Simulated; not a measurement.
# GeF+ (triplet): one geometry, many settings

Aim: run GeF+ (triplet) at one geometry under a spread of methods and options, and see what each costs and gives.

Method: the settings change from run to run; program: unnamed code, Gaussian basis.

19 further runs of the same task are left out: 6 for a known fault of the program, 7 that didn't finish, 6 set aside as unsound or not needed.

### Step 1. The geometry

The geometry is a PBE0/def2-TZVP stationary point (not a proven minimum) of the parent state, kept for this charge and spin. No spin-orbit coupling is included. The filled d shell of Ge may be among the frozen orbitals whatever the setting's name suggests; the logs give the count.

2 atoms, charge 1, spin multiplicity 3.

Atoms are counted from 1 here; the program's logs count them from 0.

Bond lengths: Ge1–F2 1.762 Å.

### Step 2. CCSD on ROHF/cc-pVDZ

Contents of in.yaml:

```yaml
crystal:
  periodic: [false, false, false]
  atoms:
    - {symbol: Ge, position_ang: [0.000000, 0.000000, 0.000000]}
    - {symbol: F, position_ang: [0.000000, 0.000000, 1.762500]}
basis:
  gaussian: {orbitals: cc-pVDZ, fitting: {mean_field: def2-universal-jkfit}}
total_charge: 1
magnetization: {spin_polarized: false, initial_magnetization: 2}
correlation: {method: ccsd, electrons: outside_noble_gas}
accuracy: high
scf: {omitted_lower_state_checks: [cluster_reference]}
output: {forces: true}
```

Launch:

```console
dft run in.yaml --threads 1 --pin off --events-out ev --progress --plain --max-ram 2393MiB
```

Output (excerpt; [...] marks lines left out):

```text
Functional definition: HF
  name "HF"
  cite "Fock, Z. Phys. 61, 126 (1930) doi:10.1007/BF01340294"
  parent pbe
[...]
343 factors; integrals over basis functions are off by at most 1.9e-1 eV
[...]
mean field -59167.31668763 eV, -2174.3587832226 hartree, gradient 4.2e-8 eV, S^2 2.000000; 10 other end points of the search recorded, 0 dependent functions left out
15 core orbitals not correlated: weight in the atoms' cores, before any rotation towards them, 0.982 or more for the frozen orbitals, at most 0.022 for the correlated occupied ones
reference -59167.31668763 eV, -2174.3587832226 hartree; 6, 4 occupied and 20, 22 virtual orbitals, 343 factors
second order -6.27472728 eV of doubles, -0.05196138 eV of singles
cycle   1  -6.14424332 eV  change    1.8e-1 eV  update   1.0e-1
[...]
cycle  26  -6.49519293 eV  change   4.8e-10 eV  update  3.8e-10
[...]
Total energy: -59173.81188056 eV, -2174.5974771602 hartree
Atom 0 at     0.000000     0.000000     0.000000 Å, force    -0.000000     0.000000     0.321728 eV/Å
Atom 1 at     0.000000     0.000000     1.762500 Å, force     0.000000    -0.000000    -0.321728 eV/Å
Dipole moment:     0.000000     0.000000    -0.650353 e Å
Checks for a lower state left out: cluster_reference
```

Run time: 2.7 s. Hardware: 1 thread of Arm Neoverse V2, shared host.

From the report: correlation -6.4952 eV; T1 0.038; largest double amplitude 0.07.

### Step 3. BCCD(T) on ROHF/cc-pVDZ

Contents of in.yaml:

```yaml
crystal:
  periodic: [false, false, false]
  atoms:
    - {symbol: Ge, position_ang: [0.000000, 0.000000, 0.000000]}
    - {symbol: F, position_ang: [0.000000, 0.000000, 1.762500]}
basis:
  gaussian: {orbitals: cc-pVDZ, point_charges: [{charge: -0.50, position_ang: [4.893, -0.311, 0.850]}]}
total_charge: 1
magnetization: {spin_polarized: false, initial_magnetization: 2}
correlation: {method: bccd_t, electrons: valence, diis_vectors: 2}
scf: {lower_state_search: off}
```

Launched as before.

Output (excerpt; [...] marks lines left out):

```text
Functional definition: HF
  name "HF"
  cite "Fock, Z. Phys. 61, 126 (1930) doi:10.1007/BF01340294"
  parent pbe
[...]
460 factors; integrals over basis functions are off by at most 9.2e-4 eV
[...]
mean field -59168.80426346 eV, -2174.4134506260 hartree, gradient 2.9e-6 eV, S^2 2.000000; 0 other end points of the search recorded, 0 dependent functions left out
10 core orbitals not correlated: weight in the atoms' cores, before any rotation towards them, 1.000 or more for the frozen orbitals, at most 0.000 for the correlated occupied ones
reference -59168.80426346 eV, -2174.4134506260 hartree; 11, 9 occupied and 20, 22 virtual orbitals, 460 factors
second order -6.62006501 eV of doubles, -0.06312985 eV of singles
cycle   1  -6.50548853 eV  change    1.8e-1 eV  update   1.0e-1
[...]
cycle  20  -6.84800964 eV  change    4.9e-6 eV  update   9.5e-6
perturbative correction -0.22599433 eV, -0.0083051384 hartree
Total energy: -59175.87826742 eV, -2174.6734154767 hartree
Checks for a lower state left out: stability, starts, cluster_reference, orbital_swaps, neighbouring_geometries, increment
```

Wall time 1.8 s (1 thread of Arm Neoverse V2, shared host).

From the report: correlation -7.0740 eV; largest double amplitude 0.06.

### Step 4. HF/cc-pVDZ

Contents of in.yaml:

```yaml
crystal:
  periodic: [false, false, false]
  atoms:
    - {symbol: Ge, position_ang: [0.000000, 0.000000, 0.000000]}
    - {symbol: F, position_ang: [0.000000, 0.000000, 1.762500]}
basis:
  gaussian: {orbitals: cc-pVDZ}
total_charge: 1
magnetization: {spin_polarized: true, initial_magnetization: 2}
hamiltonian: {xc: hf}
output: {forces: true, orbitals: {seedname: orbitals}}
```

The command is unchanged.

Output (excerpt; [...] marks lines left out):

```text
Functional definition: HF
  name "HF"
  cite "Fock, Z. Phys. 61, 126 (1930) doi:10.1007/BF01340294"
  parent pbe
[...]
460 factors; integrals over basis functions are off by at most 9.2e-4 eV
[...]
mean field -59167.50835740 eV, -2174.3658269567 hartree, gradient 4.9e-5 eV, S^2 2.036876; 1 other end points of the search recorded, 0 dependent functions left out
[...]
reference -59167.50835740 eV, -2174.3658269567 hartree; 21, 19 occupied and 20, 22 virtual orbitals, 460 factors
Total energy: -59167.50835740 eV, -2174.3658269567 hartree
Atom 0 at     0.000000     0.000000     0.000000 Å, force     0.000000    -0.000000     0.359887 eV/Å
Atom 1 at     0.000000     0.000000     1.762500 Å, force     0.000000     0.000000    -0.359887 eV/Å
Dipole moment:     0.000000     0.000000    -0.734555 e Å
```

Wall time 1.2 s (1 thread of Arm Neoverse V2, shared host).

From the report: ⟨S²⟩ of the determinant 2.037 (pure triplet: 2.00).

### Step 5. BCCD(T) on UHF/STO-3G

Contents of in.yaml:

```yaml
crystal:
  periodic: [false, false, false]
  atoms:
    - {symbol: Ge, position_ang: [0.000000, 0.000000, 0.000000]}
    - {symbol: F, position_ang: [0.000000, 0.000000, 1.762500]}
basis:
  gaussian: {orbitals: STO-3G, point_charges: [{charge: 0.50, position_ang: [4.960, -0.060, -0.538]}]}
total_charge: 1
magnetization: {spin_polarized: true, initial_magnetization: 2}
correlation: {method: bccd_t, electrons: valence}
scf: {lower_state_search: off}
```

The command is unchanged.

Output (excerpt; [...] marks lines left out):

```text
Functional definition: HF
  name "HF"
  cite "Fock, Z. Phys. 61, 126 (1930) doi:10.1007/BF01340294"
  parent pbe
[...]
245 factors; integrals over basis functions are off by at most 3.0e-5 eV
[...]
mean field -58488.36989709 eV, -2149.4079488772 hartree, gradient 4.1e-7 eV, S^2 2.056127; 0 other end points of the search recorded, 0 dependent functions left out
10 core orbitals not correlated: weight in the atoms' cores, before any rotation towards them, 1.000 or more for the frozen orbitals, at most 0.000 for the correlated occupied ones
reference -58488.36989709 eV, -2149.4079488772 hartree; 11, 9 occupied and 2, 4 virtual orbitals, 245 factors
second order -0.80900145 eV of doubles, -0.00000000 eV of singles
cycle   1  -1.06832354 eV  change   -2.6e-1 eV  update   8.3e-2
[...]
cycle  19  -1.41073313 eV  change    2.5e-6 eV  update   1.0e-5
perturbative correction -0.19051725 eV, -0.0070013799 hartree
Total energy: -58489.97114747 eV, -2149.4667937433 hartree
Checks for a lower state left out: stability, starts, cluster_reference, orbital_swaps, neighbouring_geometries, increment
```

It took 0.27 s on 1 thread of Arm Neoverse V2, shared host.

From the report: ⟨S²⟩ of the determinant 2.056 (pure triplet: 2.00); correlation -1.6013 eV; largest double amplitude 0.11.

### Step 6. NEVPT4(SD)(2,4)/cc-pVDZ

Contents of in.yaml:

```yaml
crystal:
  periodic: [false, false, false]
  atoms:
    - {symbol: Ge, position_ang: [0.000000, 0.000000, 0.000000]}
    - {symbol: F, position_ang: [0.000000, 0.000000, 1.762500]}
basis:
  gaussian: {orbitals: cc-pVDZ}
total_charge: 1
magnetization: {spin_polarized: false, initial_magnetization: 2}
correlation: {method: fic_nevpt4_sd, electrons: outside_noble_gas, active_space: {window: {electrons: 2, orbitals: 4}, states: [{multiplicity: 3, weights: [1, 1, 1]}], root: 2}}
```

Same command.

Output (excerpt; [...] marks lines left out):

```text
Functional definition: HF
  name "HF"
  cite "Fock, Z. Phys. 61, 126 (1930) doi:10.1007/BF01340294"
  parent pbe
[...]
746 factors; integrals over basis functions are off by at most 1.2e-7 eV
[...]
mean field -59167.31896764 eV, -2174.3588670114 hartree, gradient 1.9e-6 eV, S^2 2.000000; 10 other end points of the search recorded, 0 dependent functions left out
reference -59167.31896764 eV, -2174.3588670114 hartree; 21, 19 occupied and 20, 22 virtual orbitals, 746 factors
state -59167.22307573 eV, -2174.3553430490 hartree
state -59167.22307573 eV, -2174.3553430490 hartree
state -59163.37305383 eV, -2174.2138573538 hartree
state -59167.22307573 eV, -2174.3553430490 hartree; corrected -59173.88442148 eV, -2174.6001429898 hartree
state -59167.22307573 eV, -2174.3553430490 hartree; corrected -59173.88442148 eV, -2174.6001429898 hartree
state -59163.37305383 eV, -2174.2138573538 hartree; corrected -59170.49878085 eV, -2174.4757229916 hartree
Total energy: -59170.49878085 eV, -2174.4757229916 hartree
```

It took 4.1 s on 1 thread of Arm Neoverse V2, shared host.


### Step 7. BCCD(T) on UHF/cc-pVDZ

Contents of in.yaml:

```yaml
crystal:
  periodic: [false, false, false]
  atoms:
    - {symbol: Ge, position_ang: [0.000000, 0.000000, 0.000000]}
    - {symbol: F, position_ang: [0.000000, 0.000000, 1.762500]}
basis:
  gaussian: {orbitals: cc-pVDZ, fitting: {mean_field: def2-universal-jkfit}}
total_charge: 1
magnetization: {spin_polarized: true, initial_magnetization: 2}
correlation: {method: bccd_t, electrons: valence}
scf: {omitted_lower_state_checks: [cluster_reference]}
```

Launched as before.

Output (excerpt; [...] marks lines left out):

```text
Functional definition: HF
  name "HF"
  cite "Fock, Z. Phys. 61, 126 (1930) doi:10.1007/BF01340294"
  parent pbe
[...]
343 factors; integrals over basis functions are off by at most 1.9e-1 eV
[...]
mean field -59167.50628837 eV, -2174.3657509213 hartree, gradient 1.3e-6 eV, S^2 2.036878; 10 other end points of the search recorded, 0 dependent functions left out
10 core orbitals not correlated: weight in the atoms' cores, before any rotation towards them, 1.000 or more for the frozen orbitals, at most 0.000 for the correlated occupied ones
reference -59167.50628837 eV, -2174.3657509213 hartree; 11, 9 occupied and 20, 22 virtual orbitals, 343 factors
second order -6.39592929 eV of doubles, -0.00000000 eV of singles
cycle   1  -6.39005667 eV  change    5.9e-3 eV  update   8.8e-2
[...]
cycle  12  -6.66527742 eV  change   -9.1e-6 eV  update   1.6e-5
perturbative correction -0.22688108 eV, -0.0083377261 hartree
Total energy: -59174.39844687 eV, -2174.6190330745 hartree
Checks for a lower state left out: cluster_reference
```

Wall time 2.9 s (1 thread of Arm Neoverse V2, shared host).

From the report: ⟨S²⟩ of the determinant 2.037 (pure triplet: 2.00); correlation -6.8922 eV; largest double amplitude 0.06.

### Step 8. CISD/def2-SVPD

Contents of in.yaml:

```yaml
crystal:
  periodic: [false, false, false]
  atoms:
    - {symbol: Ge, position_ang: [0.000000, 0.000000, 0.000000]}
    - {symbol: F, position_ang: [0.000000, 0.000000, 1.762500]}
basis:
  gaussian: {orbitals: def2-SVPD}
total_charge: 1
magnetization: {spin_polarized: false, initial_magnetization: 2}
correlation: {active_space: {ras: {orbitals: [4, 2, 40], electrons: 10, max_holes: 2, max_particles: 2}, fixed_orbitals: true}}
accuracy: high
scf: {lower_state_search: full}
output: {forces: true}
```

Launched as before.

Output (excerpt; [...] marks lines left out):

```text
Functional definition: HF
  name "HF"
  cite "Fock, Z. Phys. 61, 126 (1930) doi:10.1007/BF01340294"
  parent pbe
[...]
1037 factors; integrals over basis functions are off by at most 3.8e-9 eV
[...]
mean field -59158.92218498 eV, -2174.0502909402 hartree, gradient 3.2e-8 eV, S^2 2.000000; 16 other end points of the search recorded, 0 dependent functions left out
reference -59158.92218498 eV, -2174.0502909402 hartree; 21, 19 occupied and 40, 42 virtual orbitals, 1037 factors
state -59165.23950817 eV, -2174.2824482856 hartree
[...]
Total energy: -59165.23950817 eV, -2174.2824482856 hartree
Atom 0 at     0.000000     0.000000     0.000000 Å, force    -0.000000    -0.000000     0.932308 eV/Å
Atom 1 at     0.000000     0.000000     1.762500 Å, force     0.000000     0.000000    -0.932308 eV/Å
Dipole moment:    -0.000000    -0.000000    -0.700546 e Å
```

It took 13 s on 1 thread of Arm Neoverse V2, shared host.

From the report: 58,556 determinants.

### Step 9. MP2 on ROHF/6-31G*

Contents of in.yaml:

```yaml
crystal:
  periodic: [false, false, false]
  atoms:
    - {symbol: Ge, position_ang: [0.000000, 0.000000, 0.000000]}
    - {symbol: F, position_ang: [0.000000, 0.000000, 1.762500]}
basis:
  gaussian: {orbitals: "6-31G*"}
total_charge: 1
magnetization: {spin_polarized: false, initial_magnetization: 2}
correlation: {method: mp2, electrons: valence}
```

Launched as before.

Output (excerpt; [...] marks lines left out):

```text
Functional definition: HF
  name "HF"
  cite "Fock, Z. Phys. 61, 126 (1930) doi:10.1007/BF01340294"
  parent pbe
[...]
435 factors; integrals over basis functions are off by at most 6.6e-4 eV
[...]
mean field -59160.34376557 eV, -2174.1025330636 hartree, gradient 2.0e-6 eV, S^2 2.000000; 10 other end points of the search recorded, 0 dependent functions left out
[...]
10 core orbitals not correlated: weight in the atoms' cores, before any rotation towards them, 1.000 or more for the frozen orbitals, at most 0.000 for the correlated occupied ones
reference -59160.34376557 eV, -2174.1025330636 hartree; 11, 9 occupied and 29, 31 virtual orbitals, 435 factors
second order -10.40216403 eV of doubles, -0.06262953 eV of singles
Total energy: -59170.80855913 eV, -2174.4871071334 hartree
```

Wall time 4.3 s (1 thread of Arm Neoverse V2, shared host).

### Step 10. CCSD(T) on ROHF/def2-SVPD

Contents of in.yaml:

```yaml
crystal:
  periodic: [false, false, false]
  atoms:
    - {symbol: Ge, position_ang: [0.000000, 0.000000, 0.000000]}
    - {symbol: F, position_ang: [0.000000, 0.000000, 1.762500]}
basis:
  gaussian: {orbitals: def2-SVPD}
total_charge: 1
magnetization: {spin_polarized: false, initial_magnetization: 2}
correlation: {method: ccsd_t, electrons: outside_noble_gas}
scf: {lower_state_search: full}
output: {forces: true}
```

Launched as before.

Output (excerpt; [...] marks lines left out):

```text
Functional definition: HF
  name "HF"
  cite "Fock, Z. Phys. 61, 126 (1930) doi:10.1007/BF01340294"
  parent pbe
[...]
587 factors; integrals over basis functions are off by at most 9.7e-4 eV
[...]
mean field -59158.92206017 eV, -2174.0502863536 hartree, gradient 2.9e-6 eV, S^2 2.000000; 16 other end points of the search recorded, 0 dependent functions left out
[...]
determinant -59158.92206017 eV, -2174.0502863536 hartree, with singles and doubles -59165.55800581 eV, -2174.2941528579 hartree
determinant -59157.57890204 eV, -2174.0009262028 hartree, with singles and doubles -59163.53561868 eV, -2174.2198315018 hartree
determinant -59157.41079973 eV, -2173.9947485567 hartree, with singles and doubles -59163.36365537 eV, -2174.2135119667 hartree
15 core orbitals not correlated: weight in the atoms' cores, before any rotation towards them, 0.985 or more for the frozen orbitals, at most 0.019 for the correlated occupied ones
reference -59158.92206017 eV, -2174.0502863536 hartree; 6, 4 occupied and 40, 42 virtual orbitals, 587 factors
second order -6.49356476 eV of doubles, -0.04006549 eV of singles
cycle   1  -6.63202719 eV  change   -1.8e-1 eV  update   2.8e-2
[...]
cycle  12  -6.66756783 eV  change   -1.8e-7 eV  update   1.9e-6
perturbative correction -0.20836641 eV, -0.0076573244 hartree
[...]
Total energy: -59165.79799441 eV, -2174.3029722763 hartree
Atom 0 at     0.000000     0.000000     0.000000 Å, force    -0.000000    -0.000000     0.672090 eV/Å
Atom 1 at     0.000000     0.000000     1.762500 Å, force     0.000000     0.000000    -0.672090 eV/Å
Dipole moment:    -0.000000     0.000000    -0.653230 e Å
```

Run time: 17 s. Hardware: 1 thread of Arm Neoverse V2, shared host.

From the report: correlation -6.8759 eV; T1 0.037; largest double amplitude 0.06.

### Step 11. The runs in one table

```csv
level,correlated,functions,energy (eV),time
CCSD on ROHF/cc-pVDZ,outside noble gas,41,-59173.8119,2.7 s
BCCD(T) on ROHF/cc-pVDZ (beside a point charge),valence,41,-59175.8783,1.8 s
HF/cc-pVDZ,,41,-59167.5084,1.2 s
BCCD(T) on UHF/STO-3G (beside a point charge),valence,23,-58489.9711,0.27 s
"NEVPT4(SD)(2,4)/cc-pVDZ (excited root 2 of an average)",outside noble gas,41,-59170.4988,4.1 s
BCCD(T) on UHF/cc-pVDZ,valence,41,-59174.3984,2.9 s
CISD/def2-SVPD,outside noble gas,61,-59165.2395,13 s
MP2 on ROHF/6-31G*,valence,50,-59170.8086,4.3 s
CCSD(T) on ROHF/def2-SVPD,outside noble gas,61,-59165.7980,17 s
```

### Step 12. What came out

```
quantity                                                  value
    runs                                                      9
quickest  BCCD(T) on UHF/STO-3G (beside a point charge), 0.27 s
 slowest                        CCSD(T) on ROHF/def2-SVPD, 17 s
```

What this shows: Total energies in different bases, with other cores or another treatment of relativity can't be set against each other. CCSD(T) on ROHF/def2-SVPD took 61 times as long as BCCD(T) on UHF/STO-3G (beside a point charge); the jobs differ in more than the method.
